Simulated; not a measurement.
# H₂Br (doublet): one geometry, many settings at distance H1–H2 along a hydrogen transfer = 1.176 Å

What do other methods and options give for H₂Br (doublet) at this geometry, and how long do they take?

Program: an electronic-structure code, Gaussian basis. Level of theory: the settings change from run to run. These are calculated values, not measurements.

7 further runs of the same task are left out: 1 for a mislabelled method, 4 that didn't finish, 2 set aside as unsound or not needed.

### Step 1. The system

The geometry derives from fragments relaxed apart (PBE0/def2-TZVP) and kept rigid, so it is no stationary point. A hydrogen atom is moved between rigid fragments. No spin-orbit coupling is included. The filled d shell of Br may be among the frozen orbitals whatever the setting's name suggests; the logs give the count.

3 atoms, charge 0, spin multiplicity 2.

Atoms are counted from 1 here; the program's logs count them from 0.

Bond lengths: H2–Br3 1.703 Å.

### Step 2. MRCISD+Q(relaxed)(7,6)/def2-mTZVP

File in.yaml:

```yaml
crystal:
  periodic: [false, false, false]
  atoms:
    - {symbol: H, position_ang: [0.000000, 0.000000, -1.351667]}
    - {symbol: H, position_ang: [0.000000, 0.000000, -0.175667]}
    - {symbol: Br, position_ang: [0.000000, 0.000000, 1.527333]}
basis:
  gaussian: {orbitals: def2-mTZVP}
magnetization: {spin_polarized: false, initial_magnetization: 1}
correlation: {method: fic_mrcisd_q_relaxed, electrons: outside_noble_gas, active_space: {window: {electrons: 7, orbitals: 6}}}
```

The run is started by

```console
$ dft run in.yaml --threads 1 --pin off --events-out ev --progress --plain --max-ram 2393MiB
```

The program printed, shortened:

```text
Functional definition: HF
  name "HF"
  cite "Fock, Z. Phys. 61, 126 (1930) doi:10.1007/BF01340294"
  parent pbe
[...]
393 factors; integrals over basis functions are off by at most 5.0e-4 eV
[...]
mean field -70027.41961462 eV, -2573.4602045473 hartree, gradient 2.9e-6 eV, S^2 0.750000; 3 other end points of the search recorded, 0 dependent functions left out
reference -70027.41961462 eV, -2573.4602045473 hartree; 19, 18 occupied and 23, 24 virtual orbitals, 393 factors
state -70028.67681731 eV, -2573.5064058942 hartree
contracted CI cycle   1: correlation 0.00000000 eV, 0.0000000000 hartree, residual 1.52e1 eV
contracted CI cycle   2: correlation -3.14609851 eV, -0.1156169876 hartree, residual 2.50e0 eV
contracted CI cycle   3: correlation -3.23584932 eV, -0.1189152693 hartree, residual 7.65e-1 eV
contracted CI cycle   4: correlation -3.24508175 eV, -0.1192545546 hartree, residual 2.34e-1 eV
contracted CI cycle   5: correlation -3.24595965 eV, -0.1192868168 hartree, residual 7.02e-2 eV
contracted CI cycle   6: correlation -3.24604079 eV, -0.1192897986 hartree, residual 2.97e-2 eV
contracted CI cycle   7: correlation -3.24605653 eV, -0.1192903774 hartree, residual 1.42e-2 eV
contracted CI cycle   8: correlation -3.24605987 eV, -0.1192904999 hartree, residual 5.29e-3 eV
contracted CI cycle   9: correlation -3.24606031 eV, -0.1192905162 hartree, residual 1.68e-3 eV
contracted CI cycle  10: correlation -3.24606036 eV, -0.1192905179 hartree, residual 5.81e-4 eV
state -70028.67681731 eV, -2573.5064058942 hartree; corrected -70032.10081255 eV, -2573.6322353984 hartree
state -70028.53120676 eV, -2573.5010548053 hartree
contracted CI cycle   1: correlation -0.00000000 eV, -0.0000000000 hartree, residual 1.55e1 eV
contracted CI cycle   2: correlation -3.25405804 eV, -0.1195844273 hartree, residual 2.68e0 eV
contracted CI cycle   3: correlation -3.36292286 eV, -0.1235851358 hartree, residual 8.03e-1 eV
contracted CI cycle   4: correlation -3.37331378 eV, -0.1239669949 hartree, residual 2.45e-1 eV
contracted CI cycle   5: correlation -3.37422619 eV, -0.1240005254 hartree, residual 6.19e-2 eV
contracted CI cycle   6: correlation -3.37428194 eV, -0.1240025741 hartree, residual 2.09e-2 eV
contracted CI cycle   7: correlation -3.37428885 eV, -0.1240028279 hartree, residual 6.38e-3 eV
contracted CI cycle   8: correlation -3.37428949 eV, -0.1240028515 hartree, residual 2.02e-3 eV
contracted CI cycle   9: correlation -3.37428955 eV, -0.1240028539 hartree, residual 6.44e-4 eV
state -70028.53120676 eV, -2573.5010548053 hartree; corrected -70032.09768424 eV, -2573.6321204350 hartree
state -70028.67681731 eV, -2573.5064058942 hartree; corrected -70032.10081255 eV, -2573.6322353984 hartree
the orbitals are reached from a further start. From the first start the search ends at -70028.53119277 eV, -2573.5010542911 hartree
Total energy: -70032.10081255 eV, -2573.6322353984 hartree
```

It took 5 s on 1 thread of Arm Neoverse V1, shared host.

From the report: 152 determinants; active occupations 2.00, 1.99, 1.94, 1.00, 0.06, 0.01.

### Step 3. MP2 on UHF/cc-pVDZ

File in.yaml:

```yaml
crystal:
  periodic: [false, false, false]
  atoms:
    - {symbol: H, position_ang: [0.000000, 0.000000, -1.351667]}
    - {symbol: H, position_ang: [0.000000, 0.000000, -0.175667]}
    - {symbol: Br, position_ang: [0.000000, 0.000000, 1.527333]}
basis:
  gaussian: {orbitals: cc-pVDZ}
magnetization: {spin_polarized: true, initial_magnetization: 1}
correlation: {method: mp2, electrons: outside_noble_gas}
accuracy: high
```

Same command.

The program printed:

```text
Functional definition: HF
  name "HF"
  cite "Fock, Z. Phys. 61, 126 (1930) doi:10.1007/BF01340294"
  parent pbe
  exchange = exact_x
  correlation = 0
640 factors; integrals over basis functions are off by at most 4.9e-9 eV
mean field evaluation 1: about -70026.1926 eV, gradient 7.7e0 eV
mean field evaluation 2: about -70026.2021 eV, gradient 7.7e0 eV
mean field evaluation 4: about -70026.9968 eV, gradient 1.9e0 eV
mean field evaluation 8: about -70027.0856 eV, gradient 7.5e-4 eV
mean field -70027.08561610 eV, -2573.4479303282 hartree, gradient 4.2e-8 eV, S^2 0.827957; 0 other end points of the search recorded, 0 dependent functions left out
14 core orbitals not correlated: weight in the atoms' cores, before any rotation towards them, 1.000 or more for the frozen orbitals, at most 0.000 for the correlated occupied ones
reference -70027.08561610 eV, -2573.4479303282 hartree; 5, 4 occupied and 18, 19 virtual orbitals, 640 factors
second order -3.48319875 eV of doubles, -0.00000000 eV of singles
Total energy: -70030.56881485 eV, -2573.5759355213 hartree
```

Wall time 0.72 s (1 thread of Arm Neoverse V1, shared host).

From the report: ⟨S²⟩ of the determinant 0.828 (pure doublet: 0.75).

### Step 4. CCSD/cc-pVTZ-DK

File in.yaml:

```yaml
crystal:
  periodic: [false, false, false]
  atoms:
    - {symbol: H, position_ang: [0.000000, 0.000000, -1.351667]}
    - {symbol: H, position_ang: [0.000000, 0.000000, -0.175667]}
    - {symbol: Br, position_ang: [0.000000, 0.000000, 1.527333]}
basis:
  gaussian: {orbitals: cc-pVTZ-DK}
magnetization: {spin_polarized: false, initial_magnetization: 1}
hamiltonian: {xc: {name: r2SCAN}}
correlation: {method: ccsd, electrons: outside_noble_gas}
```

The command is unchanged.

The program printed, shortened:

```text
Functional definition: r2SCAN
  name "r2SCAN"
  cite "Furness, Kaplan, Ning, Perdew & Sun, J. Phys. Chem. Lett. 11, 8208 (2020) doi:10.1021/acs.jpclett.0c02405"
  cite "Furness, Kaplan, Ning, Perdew & Sun, J. Phys. Chem. Lett. 11, 9248 (2020) doi:10.1021/acs.jpclett.0c03077"
  parent r2scan
[...]
426 factors; integrals over basis functions are off by at most 1.2e-3 eV
[...]
mean field -70949.85535018 eV, -2607.3590925801 hartree, gradient 7.8e-6 eV, S^2 0.750000; 5 other end points of the search recorded, 0 dependent functions left out
[...]
14 core orbitals not correlated: weight in the atoms' cores, before any rotation towards them, 1.000 or more for the frozen orbitals, at most 0.000 for the correlated occupied ones
reference -70898.97872156 eV, -2605.4894109634 hartree; 5, 4 occupied and 52, 53 virtual orbitals, 426 factors
second order -5.21165527 eV of doubles, -0.26553129 eV of singles
cycle   1  -5.81697643 eV  change   -3.4e-1 eV  update   4.8e-2
[...]
cycle  10  -6.00760866 eV  change    1.6e-7 eV  update   5.3e-6
Total energy: -70904.98633022 eV, -2605.7101865096 hartree
Relativity: scalar
```

Run time: 10 s. Hardware: 1 thread of Arm Neoverse V1, shared host.

From the report: correlation -6.0076 eV; T1 0.026; largest double amplitude 0.09. The orbitals are Kohn-Sham ones, so correlation energy and T1 don't compare with those on Hartree-Fock orbitals.

### Step 5. The runs in one table

| level | correlated | functions | energy (eV) | time |
| --- | --- | --- | --- | --- |
| MRCISD+Q(relaxed)(7,6)/def2-mTZVP | outside noble gas | 42 | -70032.1008 | 5 s |
| MP2 on UHF/cc-pVDZ | outside noble gas | 37 | -70030.5688 | 0.72 s |
| CCSD/cc-pVTZ-DK (on r2SCAN orbitals) | outside noble gas | 71 | -70904.9863 | 10 s |

### Step 6. Results

| quantity | value |
| --- | --- |
| runs | 3 |
| quickest | MP2 on UHF/cc-pVDZ, 0.72 s |
| slowest | CCSD/cc-pVTZ-DK (on r2SCAN orbitals), 10 s |

In words: Total energies in different bases, with other cores or another treatment of relativity can't be set against each other. CCSD/cc-pVTZ-DK (on r2SCAN orbitals) took 14 times as long as MP2 on UHF/cc-pVDZ; the jobs differ in more than the method.
